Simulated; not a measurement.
Runs of the program on Pb2ClO2. Symmetry: I4/mmm, No. 139, tetragonal system. The conventional cell has a = 3.910 Å, b = 3.910 Å, c = 13.000 Å, α = 90.00°, β = 90.00°, γ = 90.00°. Pb (site symmetry 4mm) has 4 O at 2.35 Å as nearest neighbours. Cl (site symmetry 4/mmm) has 8 Pb at 3.38 Å and 8 O at 3.79 Å as nearest neighbours. Around O (site symmetry -4m2) lie 4 Pb at 2.35 Å.

| level | gap on the mesh (eV) | pressure (GPa) | relaxed volume (Å³/atom) | largest force (eV/Å) |
| --- | --- | --- | --- | --- |
| r2SCAN+D4 | none | 0.0 | 19.37 | - |
| r2SCAN+D3(BJ) | none | 0.0 | 19.25 | 0.01 |
| r2SCAN+rVV10 | none | 0.0 | (b) | 0.01 |
| r2SCAN+D3(BJ)+ATM | none | 0.0 | 19.35 | 0.01 |
| r2SCAN | none | 0.0 | (a) | - |

Alike in all rows: task relaxation of cell and atoms; potentials or basis built-in PAW; no spin polarisation; cell relaxed; k mesh 10 × 10 × 10; cutoff (eV) 500; smearing fermi-dirac 0.05 eV.

Q: Fill in the values left out.

A: (a) 19.68; (b) 19.13.

Caveats: the plane-wave basis is chosen anew once the cell has moved, so the energies of steps on either side of that aren't comparable; an odd number of electrons without spin polarisation forces a metal; a magnetic or distorted state may lie lower; the PAW data sets come from PBE, with cores solved anew for the run's functional, which leaves a small shift of forces and pressure; pairwise dispersion overbinds metals, which lowers pressure and volume (some runs).

A k mesh can miss the band edges, and the runs leave out spin-orbit coupling on Pb.

A gap of «none» marks a metal or a gap under the smearing width.

Not every run made on this cell is shown here.

Time and hardware: 5 timed runs behind this (inputs of 5 atoms) took 54 to 74 s of wall time each (median 55 s), on 2 threads of Intel Xeon 6975P-C (Granite Rapids). Of these: r2SCAN+D4 cell relaxation, 54 s; r2SCAN+D3(BJ) cell relaxation, 55 s; r2SCAN cell relaxation, 61 s. Launch command: `dft run input.yaml --threads 2 --pin off --max-ram 5632MiB --backend cpu --events-out ev --progress --plain --runs-dir out`. This isn't a like-for-like benchmark. The hosts were shared with other jobs. The program was a development build.
